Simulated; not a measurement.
# MgHBr (singlet): correlated methods under varied settings at a displaced geometry (v1)

Aim: run MgHBr (singlet) at one geometry under a spread of methods and options, and see what each costs and gives.

Computed with an electronic-structure code, Gaussian basis. Level: the settings change from run to run.

11 further runs of the same task are left out: 3 for a known fault of the program, 1 that didn't finish, 7 set aside as unsound or not needed.

## (1) The geometry

The geometry is a PBE0/def2-TZVP stationary point (not a proven minimum) with its atoms shifted at random (size 0.040 Å). No spin-orbit coupling is included. The filled d shell of Br may be among the frozen orbitals whatever the setting's name suggests; the logs give the count.

3 atoms, charge 0, spin multiplicity 1.

Atoms are counted from 1 here; the program's logs count them from 0.

Bond lengths: Br1–Mg2 2.351 Å, Mg2–H3 1.732 Å. Angles: Br1–Mg2–H3 177.1°.

## (2) CCSD(T) on RHF/cc-pVTZ-DK

File in.yaml:

```yaml
crystal:
  periodic: [false, false, false]
  atoms:
    - {symbol: Br, position_ang: [-0.015433, -0.009008, 2.144140]}
    - {symbol: Mg, position_ang: [-0.016266, -0.025151, -0.207113]}
    - {symbol: H, position_ang: [0.031698, 0.034159, -1.937027]}
basis:
  gaussian: {orbitals: cc-pVTZ-DK}
magnetization: {spin_polarized: false}
correlation: {method: ccsd_t, electrons: outside_noble_gas}
```

Command:

```
dft run in.yaml --threads 1 --pin off --events-out ev --progress --plain --max-ram 2393MiB
```

Standard output:

```text
Functional definition: HF
  name "HF"
  cite "Fock, Z. Phys. 61, 126 (1930) doi:10.1007/BF01340294"
  parent pbe
  exchange = exact_x
  correlation = 0
551 factors; integrals over basis functions are off by at most 8.2e-4 eV
mean field evaluation 1: about -76327.6025 eV, gradient 1.3e1 eV
mean field evaluation 2: about -76327.6625 eV, gradient 1.3e1 eV
mean field evaluation 4: about -76328.5102 eV, gradient 1.3e0 eV
mean field evaluation 8: about -76328.5266 eV, gradient 5.5e-5 eV
mean field evaluation 16: about -76328.4068 eV, gradient 1.3e0 eV
mean field -76328.52658404 eV, -2805.0216146301 hartree, gradient 5.7e-6 eV, S^2 0.000000; 0 other end points of the search recorded, 0 dependent functions left out
19 core orbitals not correlated: weight in the atoms' cores, before any rotation towards them, 1.000 or more for the frozen orbitals, at most 0.000 for the correlated occupied ones
reference -76328.52658404 eV, -2805.0216146301 hartree; 5, 5 occupied and 67, 67 virtual orbitals, 551 factors
second order -5.48511144 eV of doubles, -0.00000000 eV of singles
cycle   1  -5.93705498 eV  change   -4.5e-1 eV  update   5.1e-2
cycle   2  -6.10172317 eV  change   -1.6e-1 eV  update   1.7e-2
cycle   3  -6.11818434 eV  change   -1.6e-2 eV  update   6.5e-3
cycle   4  -6.11558148 eV  change    2.6e-3 eV  update   2.4e-3
cycle   5  -6.11544065 eV  change    1.4e-4 eV  update   7.2e-4
cycle   6  -6.11550227 eV  change   -6.2e-5 eV  update   2.1e-4
cycle   7  -6.11550573 eV  change   -3.5e-6 eV  update   6.0e-5
cycle   8  -6.11551856 eV  change   -1.3e-5 eV  update   1.9e-5
cycle   9  -6.11551705 eV  change    1.5e-6 eV  update   5.9e-6
perturbative correction -0.20080664 eV, -0.0073795079 hartree
Total energy: -76334.84290774 eV, -2805.2537352445 hartree
Relativity: scalar
```

Run time: 5.5 s. Hardware: 1 thread of Intel Xeon at 2.50GHz, shared host.

From the report: correlation -6.3163 eV; T1 0.008; largest double amplitude 0.03.

## (3) CCSD(T) on UHF/def2-mTZVP

in.yaml: that of step 2 with these lines changed.

```diff
@@ -7,4 +7,5 @@
 basis:
-  gaussian: {orbitals: cc-pVTZ-DK}
-magnetization: {spin_polarized: false}
+  gaussian: {orbitals: def2-mTZVP}
+magnetization: {spin_polarized: true, initial_magnetization: 0}
 correlation: {method: ccsd_t, electrons: outside_noble_gas}
+scf: {omitted_lower_state_checks: [cluster_reference]}
```

Launched as before.

Standard output (excerpt; [...] marks lines left out):

```text
Functional definition: HF
  name "HF"
  cite "Fock, Z. Phys. 61, 126 (1930) doi:10.1007/BF01340294"
  parent pbe
[...]
502 factors; integrals over basis functions are off by at most 3.0e-4 eV
[...]
mean field -75447.93046585 eV, -2772.6603041759 hartree, gradient 9.6e-6 eV, S^2 0.000000; 0 other end points of the search recorded, 0 dependent functions left out
19 core orbitals not correlated: weight in the atoms' cores, before any rotation towards them, 1.000 or more for the frozen orbitals, at most 0.000 for the correlated occupied ones
reference -75447.93046585 eV, -2772.6603041759 hartree; 5, 5 occupied and 29, 29 virtual orbitals, 502 factors
second order -4.05536810 eV of doubles, -0.00000000 eV of singles
cycle   1  -4.40435168 eV  change   -3.5e-1 eV  update   4.6e-2
[...]
cycle   8  -4.54460275 eV  change   -7.1e-7 eV  update   9.2e-6
perturbative correction -0.08913363 eV, -0.0032756006 hartree
Total energy: -75452.56420223 eV, -2772.8305908471 hartree
Checks for a lower state left out: cluster_reference
```

Wall time 3 s (1 thread of Intel Xeon at 2.50GHz, shared host).

From the report: ⟨S²⟩ of the determinant 0.000 (pure singlet: 0.00); correlation -4.6337 eV; T1 0.010; largest double amplitude 0.05.

## (4) BCCD on RHF/cc-pVDZ

File in.yaml:

```yaml
crystal:
  periodic: [false, false, false]
  atoms:
    - {symbol: Br, position_ang: [-0.015433, -0.009008, 2.144140]}
    - {symbol: Mg, position_ang: [-0.016266, -0.025151, -0.207113]}
    - {symbol: H, position_ang: [0.031698, 0.034159, -1.937027]}
basis:
  gaussian: {orbitals: cc-pVDZ, point_charges: [{charge: -1.00, position_ang: [4.836, -0.881, 0.052]}]}
magnetization: {spin_polarized: false}
hamiltonian: {pseudopotentials: {relativity: scalar}}
correlation: {method: bccd, electrons: outside_noble_gas}
scf: {omitted_lower_state_checks: [cluster_reference]}
```

The command is unchanged.

Standard output (excerpt; [...] marks lines left out):

```text
Functional definition: HF
  name "HF"
  cite "Fock, Z. Phys. 61, 126 (1930) doi:10.1007/BF01340294"
  parent pbe
[...]
521 factors; integrals over basis functions are off by at most 9.8e-4 eV
[...]
mean field -76126.27572255 eV, -2797.5890325608 hartree, gradient 1.5e-6 eV, S^2 0.000000; 0 other end points of the search recorded, 0 dependent functions left out
19 core orbitals not correlated: weight in the atoms' cores, before any rotation towards them, 1.000 or more for the frozen orbitals, at most 0.000 for the correlated occupied ones
reference -76126.27572255 eV, -2797.5890325608 hartree; 5, 5 occupied and 26, 26 virtual orbitals, 521 factors
second order -4.00571508 eV of doubles, -0.00000000 eV of singles
cycle   1  -4.39575103 eV  change   -3.9e-1 eV  update   4.8e-2
[...]
cycle   9  -4.52401788 eV  change   -1.3e-7 eV  update   5.0e-6
Total energy: -76130.79974043 eV, -2797.7552871513 hartree
Relativity: scalar
Checks for a lower state left out: cluster_reference
```

It took 2.3 s on 1 thread of Intel Xeon at 2.50GHz, shared host.

From the report: correlation -4.5240 eV; largest double amplitude 0.04.

## (5) BCCD on RHF/def2-mTZVP

File in.yaml:

```yaml
crystal:
  periodic: [false, false, false]
  atoms:
    - {symbol: Br, position_ang: [-0.015433, -0.009008, 2.144140]}
    - {symbol: Mg, position_ang: [-0.016266, -0.025151, -0.207113]}
    - {symbol: H, position_ang: [0.031698, 0.034159, -1.937027]}
basis:
  gaussian: {orbitals: def2-mTZVP}
magnetization: {spin_polarized: false}
hamiltonian: {pseudopotentials: {relativity: none}}
correlation: {method: bccd, electrons: all}
scf: {lower_state_search: light}
```

Same command.

Standard output (excerpt; [...] marks lines left out):

```text
Functional definition: HF
  name "HF"
  cite "Fock, Z. Phys. 61, 126 (1930) doi:10.1007/BF01340294"
  parent pbe
[...]
502 factors; integrals over basis functions are off by at most 3.0e-4 eV
[...]
mean field -75447.93046585 eV, -2772.6603041759 hartree, gradient 5.0e-6 eV, S^2 0.000000; 0 other end points of the search recorded, 0 dependent functions left out
reference -75447.93046585 eV, -2772.6603041759 hartree; 24, 24 occupied and 29, 29 virtual orbitals, 502 factors
second order -10.35734117 eV of doubles, -0.00000000 eV of singles
cycle   1  -10.15605561 eV  change    2.0e-1 eV  update   5.6e-2
[...]
cycle   7  -10.43372175 eV  change    5.7e-5 eV  update   4.8e-5
Total energy: -75458.36418760 eV, -2773.0437363780 hartree
```

It took 4.7 s on 1 thread of Intel Xeon at 2.50GHz, shared host.

From the report: correlation -10.4337 eV; largest double amplitude 0.05.

## (6) MP2 on RHF/def2-mTZVP

in.yaml: that of step 5 with these lines changed.

```diff
@@ -9,4 +9,4 @@
 magnetization: {spin_polarized: false}
-hamiltonian: {pseudopotentials: {relativity: none}}
-correlation: {method: bccd, electrons: all}
-scf: {lower_state_search: light}
+correlation: {method: mp2, electrons: all}
+accuracy: high
+output: {forces: true}
```

Same command.

Standard output (excerpt; [...] marks lines left out):

```text
Functional definition: HF
  name "HF"
  cite "Fock, Z. Phys. 61, 126 (1930) doi:10.1007/BF01340294"
  parent pbe
[...]
869 factors; integrals over basis functions are off by at most 4.3e-9 eV
[...]
mean field -75447.93050488 eV, -2772.6603056104 hartree, gradient 2.0e-8 eV, S^2 0.000000; 0 other end points of the search recorded, 0 dependent functions left out
reference -75447.93050488 eV, -2772.6603056104 hartree; 24, 24 occupied and 29, 29 virtual orbitals, 869 factors
second order -10.35734428 eV of doubles, -0.00000000 eV of singles
[...]
Total energy: -75458.28784917 eV, -2773.0409309924 hartree
Atom 0 at    -0.015433    -0.009008     2.144140 Å, force    -0.011803    -0.016446     0.134165 eV/Å
Atom 1 at    -0.016266    -0.025151    -0.207113 Å, force     0.035759     0.049755    -0.417221 eV/Å
Atom 2 at     0.031698     0.034159    -1.937027 Å, force    -0.023956    -0.033309     0.283056 eV/Å
Dipole moment:    -0.025247    -0.039761    -0.435135 e Å
```

It took 6 s on 1 thread of Intel Xeon at 2.50GHz, shared host.

## (7) BCCD(T)/cc-pVTZ

in.yaml: that of step 6 with these lines changed.

```diff
@@ -7,6 +7,6 @@
 basis:
-  gaussian: {orbitals: def2-mTZVP}
+  gaussian: {orbitals: cc-pVTZ}
 magnetization: {spin_polarized: false}
-correlation: {method: mp2, electrons: all}
+hamiltonian: {xc: {name: PBE}}
+correlation: {method: bccd_t, electrons: outside_noble_gas}
 accuracy: high
-output: {forces: true}
```

Launched as before.

Standard output (excerpt; [...] marks lines left out):

```text
Functional definition: PBE
  name "PBE"
  cite "Perdew, Burke & Ernzerhof, Phys. Rev. Lett. 77, 3865 (1996) doi:10.1103/PhysRevLett.77.3865"
  parent pbe
[...]
1235 factors; integrals over basis functions are off by at most 4.1e-9 eV
[...]
mean field -75496.01228817 eV, -2774.4272785551 hartree, gradient 2.0e-8 eV, S^2 0.000000; 0 other end points of the search recorded, 0 dependent functions left out
19 core orbitals not correlated: weight in the atoms' cores, before any rotation towards them, 1.000 or more for the frozen orbitals, at most 0.000 for the correlated occupied ones
reference -75449.22273400 eV, -2772.7077941545 hartree; 5, 5 occupied and 67, 67 virtual orbitals, 1235 factors
second order -5.60817728 eV of doubles, -0.18877716 eV of singles
cycle   1  -6.18928722 eV  change   -4.0e-1 eV  update   5.3e-2
[...]
cycle  20  -6.36314445 eV  change  -9.4e-10 eV  update   1.2e-9
perturbative correction -0.20384815 eV, -0.0074912815 hartree
Total energy: -75455.78972661 eV, -2772.9491266815 hartree
```

It took 22 s on 1 thread of Intel Xeon at 2.50GHz, shared host; peak memory 0.38 GiB.

From the report: correlation -6.5670 eV; largest double amplitude 0.03.

## (8) The runs in one table

Where basis and cores are those of an earlier RCCSDT(Q)/cc-pVTZ run (-75456.1463 eV), and the state is the same kind, the miss against it is given.

| level | correlated | functions | energy (eV) | from RCCSDT(Q) (meV) | time |
| --- | --- | --- | --- | --- | --- |
| CCSD(T) on RHF/cc-pVTZ-DK | outside noble gas | 91 | -76334.8429 |  | 5.5 s |
| CCSD(T) on UHF/def2-mTZVP | outside noble gas | 53 | -75452.5642 |  | 3 s |
| BCCD on RHF/cc-pVDZ (beside a point charge, relativity set) | outside noble gas | 50 | -76130.7997 |  | 2.3 s |
| BCCD on RHF/def2-mTZVP | all | 53 | -75458.3642 |  | 4.7 s |
| MP2 on RHF/def2-mTZVP | all | 53 | -75458.2878 |  | 6 s |
| BCCD(T)/cc-pVTZ (on PBE orbitals) | outside noble gas | 91 | -75455.7897 | 356.6 | 22 s |

## (9) Results

| quantity | value |
| --- | --- |
| runs | 6 |
| quickest | BCCD on RHF/cc-pVDZ (beside a point charge, relativity set), 2.3 s |
| slowest | BCCD(T)/cc-pVTZ (on PBE orbitals), 22 s |

In words: Total energies in different bases, with other cores or another treatment of relativity can't be set against each other. BCCD(T)/cc-pVTZ (on PBE orbitals) took 10 times as long as BCCD on RHF/cc-pVDZ (beside a point charge, relativity set); the jobs differ in more than the method. Cores frozen from Kohn-Sham orbitals shift the total energy.
